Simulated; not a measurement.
# Al3GaN4: rattled cells

This session takes Al3GaN4 and sets out to see what random moves of the atoms cost.

Method: DFT r2SCAN, scalar-relativistic, plane waves, PAW.

1 further run of the same task is left out (set aside as unsound or not needed). Runs told in other sessions of the task aren't counted.

## 1. The system as given

Symmetry: Pm, No. 6, monoclinic system. Conventional cell: a = 5.038 Å, b = 3.125 Å, c = 5.410 Å, α = 90.00°, β = 90.03°, γ = 90.00°. Al (site symmetry m) is surrounded by 4 N at 1.88 to 1.90 Å. Al (site symmetry m) has 4 N at 1.89 to 1.90 Å in its first shell of neighbours. Ga (site symmetry m) is surrounded by 4 N at 1.93 to 1.96 Å. N (site symmetry m) has 3 Al at 1.89 Å and 1 Ga at 1.96 Å in its first shell of neighbours. N (site symmetry m) is surrounded by 4 Al at 1.90 Å. N (site symmetry m) is surrounded by 2 Al at 1.88 to 1.89 Å and 2 Ga at 1.93 Å. Around N (site symmetry m) lie 3 Al at 1.89 to 1.90 Å and 1 Ga at 1.94 Å.

Coordinates:

```
CELL_PARAMETERS angstrom
5.03808 0.00000 0.00006
0.00000 3.12495 0.00000
-0.00329 0.00000 5.41039
ATOMIC_POSITIONS crystal
Al 0.50022 0.50000 0.16726
Al 0.00067 0.50000 0.83490
Al 0.00100 0.00000 0.33164
Ga 0.49949 0.00000 0.66620
N 0.11071 0.00000 0.66632
N 0.12268 0.50000 0.16713
N 0.62541 0.50000 0.84068
N 0.62341 0.00000 0.32586
```

It goes back to an entry of the Materials Project, which need not be the stable form.

It is the result of an earlier relaxation at this level (volume 10.65 Å³/atom; gap on the mesh: 4.15 eV).

## 2. Zero of energy

The reference gives a free energy of -6961.8103 eV, pressure 0.01 GPa, largest force 0.004 eV/Å and gap on the mesh 4.15 eV. It was computed beforehand with the settings of the runs below.

## 3. The scan: rattled cells

All atoms are moved at random with no net shift, in some cells together with a random strain.

## 4. Point rms move = 0.172 Å

File input.yaml:

```yaml
crystal:
  lattice:
    - [4.9841180751, -0.0293108352, 0.0014516356]
    - [-0.0181805908, 3.1324110154, 0.0073896408]
    - [-0.0017629143, 0.01281323, 5.4816640523]
  atoms:
    - { symbol: Al, position: [0.5061698347, 0.5235100799, 0.1613827731] }
    - { symbol: Al, position: [-0.0343153123, 0.4596839745, 0.8220303594] }
    - { symbol: Al, position: [0.0558843476, -0.0059941607, 0.3366978712] }
    - { symbol: Ga, position: [0.5170564325, 0.043280243, 0.6641212461] }
    - { symbol: "N", position: [0.1069699377, 0.0018601625, 0.6767196837] }
    - { symbol: "N", position: [0.1072042256, 0.5082272381, 0.182456149] }
    - { symbol: "N", position: [0.5988084267, 0.4575888538, 0.8536451779] }
    - { symbol: "N", position: [0.6258211074, 0.0118436087, 0.3029477396] }
basis:
  ecutwfc: 500
kpoints:
  mp_grid: { grid: [6, 8, 4] }
hamiltonian:
  xc: r2scan
scf:
  occupations: { method: gaussian, width: 0.05 }
output:
  forces: true
  stress: true
  eigenvalues: true
```

On the command line:

```sh
dft run input.yaml --threads 2 --pin off --max-ram 5120MiB --backend cpu --events-out ev --progress --plain --runs-dir out
```

The log of the run:

```text
Warning: RAYON_NUM_THREADS=2 ignored (pool sized by the plan → 2); use --threads N
Engine: dft, x86_64-unknown-linux-gnu
Pseudopotentials: kind: paw
Pseudopotential: Al, paw, valence charge 3, recommended cutoff 500 eV (meta_gga), Al.paw
Pseudopotential: Ga, paw, valence charge 13, recommended cutoff 500 eV (meta_gga), Ga.paw
Pseudopotential: N, paw, valence charge 5, recommended cutoff 500 eV (meta_gga), N.paw
Functional definition: r2SCAN
  parameter k0 = 0.174
  parameter k1 = 0.065
  parameter a1 = 4.9479
  exchange = r2scan_x(k0 = k0, k1 = k1, a1 = a1)
  correlation = r2scan_c
Crystal: 8 atoms, lattice volume = 85.578 Å³
Basis set: ecut = 500 eV, 2183 PW (Γ), exchange–correlation on 160×96×160 points (64 copies of the dense FFT grid, shifted against one another)
Bands: 29, of which v1, the nominal top of the filled ones, is band 21 counted from 1 (20 counted from 0)
Symmetry: 1 space group operations
Space group: P1 (ITA 1), of the structure as read, at distance tolerance 4.4e-5 Å
k-points: 100 of 192 (time reversal used)
Non-local potential: Al, projectors of the file, l = 0: 2, l = 1: 2, l = 2: 1
Non-local potential: Ga, projectors of the file, l = 0: 2, l = 1: 2, l = 2: 3, l = 3: 1
Non-local potential: N, projectors of the file, l = 0: 2, l = 1: 2, l = 2: 1
PAW form: soft (Blöchl's): semilocal exchange-correlation on the pseudo side does not see the compensation charge
PAW frozen core: Al, regenerated for the run's functional (the file was generated under x = pbe(κ = 0.804, μ = 0.2195149727645171), c = pbe(β = 0.06672455060314922))
PAW frozen core: Ga, regenerated for the run's functional (the file was generated under x = pbe(κ = 0.804, μ = 0.2195149727645171), c = pbe(β = 0.06672455060314922))
PAW frozen core: N, regenerated for the run's functional (the file was generated under x = pbe(κ = 0.804, μ = 0.2195149727645171), c = pbe(β = 0.06672455060314922))
PAW one-centre angular grid: Al, 302 points (default); XC on 160 Gauss nodes
PAW one-centre angular grid: Ga, 590 points (default); XC on 160 Gauss nodes
PAW one-centre angular grid: N, 302 points (default); XC on 160 Gauss nodes
Initial density: superposition of atomic densities (neutral atoms: chi_scale 0, normalization atom), corrected by the library's trained network
Initial wavefunctions: pseudopotential atomic-orbital guess
Functional: x = r2scan, c = r2scan; τ floored in thin density (d = 2e-4 eV/Å³)
SCF iter   1: F=—  HF=-6959.490827 eV  |F-HF|=—  |Δ(HF+E_count)|=         —  Δρ=8.78e-3  dr2=4.68e-2  dr2_τ=5.90e-1  ethr=1.77e-3  ⟨swp⟩=6.5  Hψ=14649  notcnv=0  defer=19
preconditioner: auto → Resta (q_TF=auto, 2.423 Å⁻¹)  ε∞=3.7  [insulator: Δε(μ)=2.891 eV  Ē_g=15.713 eV  σ=0.050 eV  W_gap=1.00  n_scr=20 (ndim 8)  ℏωp=26.0 eV  f_vac=0.000  D(μ)=0.00/eV (n_scr^D=0)  ε∞_Penn≈3.7]
SCF iter   2: F=—  HF=-6959.727445 eV  |F-HF|=—  |Δ(HF+E_count)|=   2.37e-1  Δρ=5.26e-3  dr2=1.83e-2  dr2_τ=3.83e-4  ethr=1.11e-4  ⟨swp⟩=2.3  Hψ=6358  notcnv=0  defer=288
SCF iter   3: F=—  HF=-6959.725540 eV  |F-HF|=—  |Δ(HF+E_count)|=   1.91e-3  Δρ=2.56e-3  dr2=2.76e-3  dr2_τ=2.90e-4  ethr=4.37e-5  ⟨swp⟩=2.0  Hψ=4978  notcnv=0  defer=188
automatic band count: iteration 3 solves 28 bands in place of 29: the levels show a gap, and the empty bands left out lie too high to hold charge; the band table lists the bands solved (type scf.n_extra_bands for more)
SCF iter   4: F=—  HF=-6959.724714 eV  |F-HF|=—  |Δ(HF+E_count)|=   8.26e-4  Δρ=4.07e-4  dr2=9.60e-5  dr2_τ=3.68e-5  ethr=6.57e-6  ⟨swp⟩=2.6  Hψ=4662  notcnv=0  defer=188
SCF iter   5: F=—  HF=-6959.724732 eV  |F-HF|=—  |Δ(HF+E_count)|=   1.87e-5  Δρ=1.40e-4  dr2=1.49e-5  dr2_τ=1.13e-6  ethr=2.29e-7  ⟨swp⟩=2.2  Hψ=4430  notcnv=0  defer=188
SCF iter   6: F=—  HF=-6959.724736 eV  |F-HF|=—  |Δ(HF+E_count)|=   3.95e-6  Δρ=7.16e-5  dr2=4.21e-6  dr2_τ=7.33e-7  ethr=3.55e-8  ⟨swp⟩=2.0  Hψ=4612  notcnv=0  defer=188
SCF iter   7: F=—  HF=-6959.724736 eV  |F-HF|=—  |Δ(HF+E_count)|=   8.01e-7  Δρ=1.60e-5  dr2=1.83e-7  dr2_τ=1.29e-8  ethr=1.00e-8  ⟨swp⟩=2.1  Hψ=3730  notcnv=0  defer=188
SCF iter   8: F=-6959.724736 eV  HF=-6959.724736 eV  |F-HF|=2.98e-9  |Δ(HF+E_count)|=   1.13e-8  Δρ=4.47e-6  dr2=1.68e-8  dr2_τ=1.24e-9  ethr=2.38e-10  ⟨swp⟩=8.8  Hψ=11413  notcnv=0
SCF 1 converged in 8 iterations: F = -6959.724736 eV  dr2 = 1.68e-8
SCF converged after 8 iterations
Free energy (F): -6959.724736 eV
Harris-Foulkes:  -6959.724736 eV  (|F-HF|=2.98e-9)
Internal energy: -6959.724736 eV  (E = F + TS)
E sigma→0 (E₀):  -6959.724736 eV
Fermi energy:    9.601183 eV
--- Per-component energies (eV) ---
  E_band       = -1.280974
  E_kinetic    = 730.459598
  E_local      = -3163.640368  (includes V_loc(G=0)·N_el)
  E_nonlocal   = 640.302527
  E_hartree    = 1394.141431
  E_xc         = -418.679561
  E_vxc        = -501.683854  (∫ρ·V_xc dr)
  E_paw        = -3944.459967  (= ΣΔE_a)
  E_vpaw       = -522.143958  (= ΣTr[D̂ρ^β])
  E_aug_tail   = 0.000030  (compensation charges beyond the density's cutoff)
  E_vtau       = 27.146278  (kinetic-family band-sum trace: ∫τ·v_τ [+ j·A + Jᵃ·Aᵃ] dr)
  E_ewald      = -2196.896774
  E_core_change = -0.951652  (= ΣΔE_core)
  E_smearing   = -0.000000  (= −TS)
  E_closure    = 0.000000  (closes the sum)
  Σ components = -6959.724736   (vs F -6959.724736, Δ=0.00e0)
--- Forces (eV/Å), atoms counted from 1 ---
  atom   1  Al    -1.06828399    -0.88773109     1.50812003
  atom   2  Al     2.36086093     2.18391844     2.07522340
  atom   3  Al    -2.70225354     1.03650335     0.32444913
  atom   4  Ga    -2.22146488    -4.29687092    -2.95924985
  atom   5  N     -0.04255059    -1.64144666    -0.61581965
  atom   6  N      1.69842784    -1.02742365    -2.11581692
  atom   7  N      1.99060020     4.08274083    -0.77817985
  atom   8  N     -0.01517924     0.55030888     2.56120419
  max |Σ_I F_I| component: 1.57e-4 eV/Å
--- Stress (GPa, compression-positive) ---
       -0.179012       2.376641       0.517237
        2.376688      13.919616      10.491969
        0.517296      10.491949       3.190077
  P = ⅓ Tr σ = 5.6436 GPa (56.436 kbar)
--- Band table (eV; the first three rows and the last of 100) ---
  k-point 0: bands = ["-9.0992", "-7.6705", "-7.1025", "-6.3696", "-6.2072", "-6.1269", "-6.0275", "-5.3734", "-5.1365", "1.1744", "1.5360", "3.1757", "3.9789", "5.1124", "5.8326", "6.1038", "6.5921", "6.8233", "7.0667", "7.5204", "8.1076", "11.0947", "13.3755", "13.8450", "14.3041", "15.8427", "17.7220", "18.3788"]
  k-point 1: bands = ["-9.0033", "-7.6630", "-7.1757", "-6.3826", "-6.2198", "-6.1688", "-6.1180", "-5.4397", "-5.0755", "1.4665", "2.0176", "3.3202", "3.6255", "5.2174", "5.5449", "6.1298", "6.4294", "6.5069", "6.7452", "7.2447", "8.0640", "11.9667", "13.7846", "14.2931", "14.7389", "15.8880", "17.2513", "17.8538"]
  k-point 2: bands = ["-8.8895", "-7.6640", "-7.2787", "-6.4118", "-6.2796", "-6.2046", "-6.1223", "-5.4334", "-5.0931", "1.8820", "2.6035", "3.1542", "3.8009", "4.7106", "5.4592", "5.6942", "5.7589", "6.7954", "6.8549", "7.0641", "7.9995", "13.0009", "13.7654", "14.9969", "15.6256", "16.0730", "16.4356", "16.7283"]
  k-point 99: bands = ["-8.4522", "-6.8338", "-6.5588", "-6.2434", "-6.1698", "-5.9256", "-5.8130", "-5.3497", "-5.0529", "0.5633", "1.7928", "1.8933", "2.0341", "5.0405", "5.4439", "5.5677", "5.9970", "6.3371", "6.4547", "6.7634", "6.9575", "12.6621", "12.7933", "13.0802", "13.6409", "15.2374", "16.6824", "17.2466"]
```

Run time: 8.8 s. Hardware: 2 threads of AMD EPYC 9R45 (Zen 5), shared host; peak memory 0.68 GiB.

## 5. Point rms move = 0.410 Å

File input.yaml:

```yaml
crystal:
  lattice:
    - [5.0056983587, 0.0730788819, -0.0754637394]
    - [0.0453290986, 3.147838057, -0.0649370039]
    - [-0.0843708688, -0.1124766823, 5.0263889043]
  atoms:
    - { symbol: Al, position: [0.543076906, 0.4493034628, 0.1364807748] }
    - { symbol: Al, position: [0.0113583973, 0.4798865061, 0.8102638685] }
    - { symbol: Al, position: [-0.1128592717, 0.0193008402, 0.3021423621] }
    - { symbol: Ga, position: [0.4805443355, -0.0059602431, 0.6364233621] }
    - { symbol: "N", position: [0.1656809595, -0.051907561, 0.6741056568] }
    - { symbol: "N", position: [0.1878404049, 0.6701026584, 0.1573067801] }
    - { symbol: "N", position: [0.572907451, 0.424757154, 0.9011849023] }
    - { symbol: "N", position: [0.6350498174, 0.0145171826, 0.3820932932] }
basis:
  ecutwfc: 500
kpoints:
  mp_grid: { grid: [6, 8, 4] }
hamiltonian:
  xc: r2scan
scf:
  occupations: { method: gaussian, width: 0.05 }
output:
  forces: true
  stress: true
  eigenvalues: true
```

On the command line:

```sh
dft run input.yaml --threads 2 --pin off --max-ram 5120MiB --backend cpu --events-out ev --progress --plain --runs-dir out
```

The log of the run:

```text
[... 42 lines left out ...]
SCF 1 converged in 9 iterations: F = -6933.943796 eV  dr2 = 1.66e-8
SCF converged after 9 iterations
Free energy (F): -6933.943796 eV
Harris-Foulkes:  -6933.943796 eV  (|F-HF|=2.31e-10)
Internal energy: -6933.943796 eV  (E = F + TS)
E sigma→0 (E₀):  -6933.943796 eV
Fermi energy:    10.934435 eV
--- Per-component energies (eV) ---
  E_band       = 32.282137
  E_kinetic    = 765.031915
  E_local      = -3393.118699  (includes V_loc(G=0)·N_el)
  E_nonlocal   = 660.326606
  E_hartree    = 1503.173325
  E_xc         = -426.042242
  E_vxc        = -511.984932  (∫ρ·V_xc dr)
  E_paw        = -3948.532943  (= ΣΔE_a)
  E_vpaw       = -522.277818  (= ΣTr[D̂ρ^β])
  E_aug_tail   = 0.000034  (compensation charges beyond the density's cutoff)
  E_vtau       = 27.959555  (kinetic-family band-sum trace: ∫τ·v_τ [+ j·A + Jᵃ·Aᵃ] dr)
  E_ewald      = -2093.830139
  E_core_change = -0.951652  (= ΣΔE_core)
  E_smearing   = -0.000000  (= −TS)
  E_closure    = 0.000000  (closes the sum)
  Σ components = -6933.943796   (vs F -6933.943796, Δ=0.00e0)
--- Forces (eV/Å), atoms counted from 1 ---
  atom   1  Al   -14.91721380     4.48325334    63.88857647
  atom   2  Al     2.11794657    -0.15972580     2.04101246
  atom   3  Al    37.93774871    -0.89624219    -8.36311774
  atom   4  Ga    -1.39400999    -0.48531911    11.16240200
  atom   5  N    -12.24247942     1.07455386     0.22059156
  atom   6  N     -5.39262079    -1.67359989     0.10438261
  atom   7  N     14.71919766    -2.16429419   -65.28332694
  atom   8  N    -20.82853301    -0.17864415    -3.77037868
  max |Σ_I F_I| component: 1.42e-4 eV/Å
--- Stress (GPa, compression-positive) ---
      112.765336       2.840029     -70.865852
        2.840099       4.714951       5.594489
      -70.865814       5.594576     214.630233
  P = ⅓ Tr σ = 110.7035 GPa (1107.035 kbar)
--- Band table (eV; the first three rows and the last of 100) ---
  k-point 0: bands = ["-9.9276", "-7.4098", "-7.0087", "-5.3787", "-5.2581", "-5.2315", "-4.8204", "-4.1862", "-3.4073", "0.9508", "1.8897", "4.2516", "4.6086", "5.3101", "5.4848", "6.5917", "7.4777", "7.6930", "8.2163", "9.3883", "10.6797", "11.1750", "14.0659", "14.6617", "15.3819", "16.4196", "17.6443", "17.8618"]
  k-point 1: bands = ["-9.8453", "-7.5143", "-6.9446", "-5.3822", "-5.2960", "-5.2346", "-5.0245", "-4.1372", "-3.4473", "1.2215", "2.2832", "3.5993", "4.6582", "5.3858", "6.2833", "6.5318", "7.0169", "7.7200", "8.0780", "9.3181", "9.8868", "11.7635", "13.7342", "15.0571", "15.9727", "16.7126", "17.4770", "18.2090"]
  k-point 2: bands = ["-9.7542", "-7.6187", "-6.8912", "-5.4226", "-5.3668", "-5.2433", "-5.1432", "-3.8834", "-3.7045", "1.8164", "2.1905", "3.4138", "4.7666", "5.4974", "6.0973", "6.7775", "7.0561", "7.8266", "8.0323", "8.5019", "9.7227", "12.1407", "13.5141", "15.7125", "16.0784", "16.9817", "17.5126", "18.6115"]
  k-point 99: bands = ["-9.2766", "-7.0485", "-6.7134", "-5.4359", "-5.1512", "-4.8854", "-4.5525", "-3.8545", "-3.6475", "0.9685", "1.0488", "3.0819", "3.3516", "5.1503", "5.6650", "6.4587", "6.8554", "6.9389", "7.5633", "8.9195", "9.0875", "12.2656", "13.0739", "13.5070", "15.3405", "16.0758", "17.6232", "18.2957"]
```

Run time: 10 s. Hardware: 2 threads of AMD EPYC 9R45 (Zen 5), shared host; peak memory 0.64 GiB.

## 6. rms move = 0.398 Å

File input.yaml:

```yaml
crystal:
  lattice:
    - [5.0226629678, -0.1628557451, -0.1017317446]
    - [-0.1010135596, 3.1223763436, -0.0205591132]
    - [-0.1125994113, -0.0354887323, 5.7097639965]
  atoms:
    - { symbol: Al, position: [0.5174784317, 0.6254077743, 0.1999208263] }
    - { symbol: Al, position: [0.028884648, 0.5850689127, 0.7908155138] }
    - { symbol: Al, position: [-0.0096299378, -0.0148298363, 0.3431410545] }
    - { symbol: Ga, position: [0.4134237486, 0.0110534407, 0.7348032848] }
    - { symbol: "N", position: [0.1982599855, -0.0845908791, 0.6737013316] }
    - { symbol: "N", position: [0.0622395582, 0.4286071654, 0.136010199] }
    - { symbol: "N", position: [0.666271833, 0.4684994266, 0.7857058977] }
    - { symbol: "N", position: [0.6066707328, -0.0192160042, 0.3359028925] }
basis:
  ecutwfc: 500
kpoints:
  mp_grid: { grid: [6, 8, 4] }
hamiltonian:
  xc: r2scan
scf:
  occupations: { method: gaussian, width: 0.05 }
output:
  forces: true
  stress: true
  eigenvalues: true
```

On the command line:

```sh
dft run input.yaml --threads 2 --pin off --max-ram 5120MiB --backend cpu --events-out ev --progress --plain --runs-dir out
```

The log of the run:

```text
Warning: RAYON_NUM_THREADS=2 ignored (pool sized by the plan → 2); use --threads N
[... 11 set-up lines as earlier in the session ...]
Crystal: 8 atoms, lattice volume = 89.410 Å³
Basis set: ecut = 500 eV, 2273 PW (Γ), exchange–correlation on 160×96×180 points (64 copies of the dense FFT grid, shifted against one another)
Bands: 29, of which v1, the nominal top of the filled ones, is band 21 counted from 1 (20 counted from 0)
[... 1 set-up line as earlier in the session ...]
Space group: P1 (ITA 1), of the structure as read, at distance tolerance 4.5e-5 Å
k-points: 100 of 192 (time reversal used)
[... 13 set-up lines as earlier in the session ...]
SCF iter   1: F=—  HF=-6930.335808 eV  |F-HF|=—  |Δ(HF+E_count)|=         —  Δρ=2.18e-2  dr2=2.36e-1  dr2_τ=1.17e0  ethr=1.77e-3  ⟨swp⟩=6.4  Hψ=15304  notcnv=0  defer=32
preconditioner: auto → Resta (q_TF=auto, 2.405 Å⁻¹)  ε∞=3.7  [insulator: Δε(μ)=1.083 eV  Ē_g=15.391 eV  σ=0.050 eV  W_gap=1.00  n_scr=18 (ndim 8)  ℏωp=25.5 eV  f_vac=0.000  D(μ)=0.00/eV (n_scr^D=0)  ε∞_Penn≈3.7]
SCF iter   2: F=—  HF=-6930.511706 eV  |F-HF|=—  |Δ(HF+E_count)|=   1.76e-1  Δρ=1.07e-2  dr2=4.39e-2  dr2_τ=3.40e-3  ethr=5.61e-4  ⟨swp⟩=2.0  Hψ=6355  notcnv=0  defer=245
SCF iter   3: F=—  HF=-6930.524734 eV  |F-HF|=—  |Δ(HF+E_count)|=   1.30e-2  Δρ=4.49e-3  dr2=1.09e-2  dr2_τ=1.08e-3  ethr=1.05e-4  ⟨swp⟩=2.0  Hψ=5310  notcnv=0  defer=145
automatic band count: iteration 3 solves 28 bands in place of 29: the levels show a gap, and the empty bands left out lie too high to hold charge; the band table lists the bands solved (type scf.n_extra_bands for more)
SCF iter   4: F=—  HF=-6930.522825 eV  |F-HF|=—  |Δ(HF+E_count)|=   1.91e-3  Δρ=9.81e-4  dr2=6.43e-4  dr2_τ=1.46e-4  ethr=2.60e-5  ⟨swp⟩=2.0  Hψ=5302  notcnv=0  defer=145
SCF iter   5: F=—  HF=-6930.522811 eV  |F-HF|=—  |Δ(HF+E_count)|=   1.37e-5  Δρ=3.78e-4  dr2=9.31e-5  dr2_τ=1.19e-5  ethr=1.53e-6  ⟨swp⟩=2.0  Hψ=4755  notcnv=0  defer=145
SCF iter   6: F=—  HF=-6930.522865 eV  |F-HF|=—  |Δ(HF+E_count)|=   5.31e-5  Δρ=1.39e-4  dr2=1.86e-5  dr2_τ=2.19e-6  ethr=2.22e-7  ⟨swp⟩=2.0  Hψ=4738  notcnv=0  defer=145
SCF iter   7: F=—  HF=-6930.522869 eV  |F-HF|=—  |Δ(HF+E_count)|=   4.95e-6  Δρ=5.14e-5  dr2=2.46e-6  dr2_τ=3.84e-7  ethr=4.43e-8  ⟨swp⟩=2.0  Hψ=4367  notcnv=0  defer=145
SCF iter   8: F=—  HF=-6930.522870 eV  |F-HF|=—  |Δ(HF+E_count)|=   5.76e-8  Δρ=2.09e-5  dr2=3.90e-7  dr2_τ=7.21e-8  ethr=5.86e-9  ⟨swp⟩=2.0  Hψ=4151  notcnv=0  defer=145
SCF iter   9: F=-6930.522870 eV  HF=-6930.522869 eV  |F-HF|=1.54e-8  |Δ(HF+E_count)|=   2.51e-8  Δρ=5.26e-6  dr2=1.90e-8  dr2_τ=1.18e-9  ethr=2.38e-10  ⟨swp⟩=9.6  Hψ=11902  notcnv=0
SCF 1 converged in 9 iterations: F = -6930.522870 eV  dr2 = 1.90e-8
SCF converged after 9 iterations
Free energy (F): -6930.522870 eV
Harris-Foulkes:  -6930.522869 eV  (|F-HF|=1.54e-8)
Internal energy: -6930.522870 eV  (E = F + TS)
E sigma→0 (E₀):  -6930.522870 eV
Fermi energy:    8.901279 eV
--- Per-component energies (eV) ---
  E_band       = -49.689651
  E_kinetic    = 744.842137
  E_local      = -3717.119251  (includes V_loc(G=0)·N_el)
  E_nonlocal   = 660.029377
  E_hartree    = 1628.828508
  E_xc         = -422.977472
  E_vxc        = -508.151971  (∫ρ·V_xc dr)
  E_paw        = -3942.770757  (= ΣΔE_a)
  E_vpaw       = -515.118120  (= ΣTr[D̂ρ^β])
  E_aug_tail   = 0.000034  (compensation charges beyond the density's cutoff)
  E_vtau       = 28.170893  (kinetic-family band-sum trace: ∫τ·v_τ [+ j·A + Jᵃ·Aᵃ] dr)
  E_ewald      = -1880.403794
  E_core_change = -0.951652  (= ΣΔE_core)
  E_smearing   = -0.000000  (= −TS)
  E_closure    = -0.000000  (closes the sum)
  Σ components = -6930.522870   (vs F -6930.522870, Δ=0.00e0)
--- Forces (eV/Å), atoms counted from 1 ---
  atom   1  Al    -7.11255317   -22.26610393   -13.16126009
  atom   2  Al   -12.00820103   -11.47432431    10.23560509
  atom   3  Al    -0.90021825    -0.75817428    -2.37540782
  atom   4  Ga    90.11957151    21.33480748    23.77186056
  atom   5  N    -79.49247908   -10.65654642   -32.80649422
  atom   6  N      3.00029871     2.49304164     1.22977499
  atom   7  N     -1.43299123     1.18620466     1.37495129
  atom   8  N      7.82681768    20.14105643    11.73104176
  max |Σ_I F_I| component: 2.45e-4 eV/Å
--- Stress (GPa, compression-positive) ---
      172.381011      74.591506      52.649399
       74.591243      59.304544      26.383805
       52.649196      26.383579      27.471072
  P = ⅓ Tr σ = 86.3855 GPa (863.855 kbar)
--- Band table (eV; the first three rows and the last of 100) ---
  k-point 0: bands = ["-15.2597", "-10.4111", "-10.2557", "-8.4511", "-8.1972", "-8.1404", "-6.9770", "-5.9915", "-5.7442", "0.0516", "0.8859", "3.1711", "3.1760", "4.1234", "4.7338", "5.8738", "6.3987", "6.8010", "7.1883", "7.8839", "8.3166", "9.4859", "12.0234", "13.0555", "13.5041", "14.2163", "15.2692", "17.0862"]
  k-point 1: bands = ["-15.2588", "-10.4121", "-10.2558", "-8.4372", "-8.1477", "-8.0728", "-7.1582", "-6.1188", "-5.6311", "0.1882", "1.1130", "2.7857", "3.2112", "4.3840", "4.7001", "5.7907", "6.3406", "6.8545", "7.0444", "7.4681", "8.2112", "10.1473", "12.1705", "13.0320", "13.7800", "14.4308", "15.0937", "16.5522"]
  k-point 2: bands = ["-15.2580", "-10.4131", "-10.2559", "-8.4287", "-8.1457", "-7.8544", "-7.4507", "-6.1640", "-5.5853", "0.3207", "1.3600", "2.6534", "3.3073", "3.8141", "5.3754", "5.6008", "6.2298", "6.5228", "7.0101", "7.4182", "8.1502", "10.8467", "12.0474", "13.0913", "14.0048", "14.3633", "15.1548", "16.2305"]
  k-point 99: bands = ["-15.1303", "-10.5079", "-10.2935", "-8.2207", "-8.1509", "-7.0648", "-6.2972", "-5.8642", "-5.2976", "-0.1847", "0.9057", "1.3791", "2.6494", "3.6098", "4.7043", "5.0016", "5.7534", "5.9951", "6.6281", "6.7601", "7.7047", "10.7284", "10.8831", "12.7759", "13.6384", "14.5817", "15.1033", "15.5772"]
```

Run time: 10 s. Hardware: 2 threads of AMD EPYC 9R45 (Zen 5), shared host; peak memory 0.7 GiB.

(Continued in part 2 of 2.)
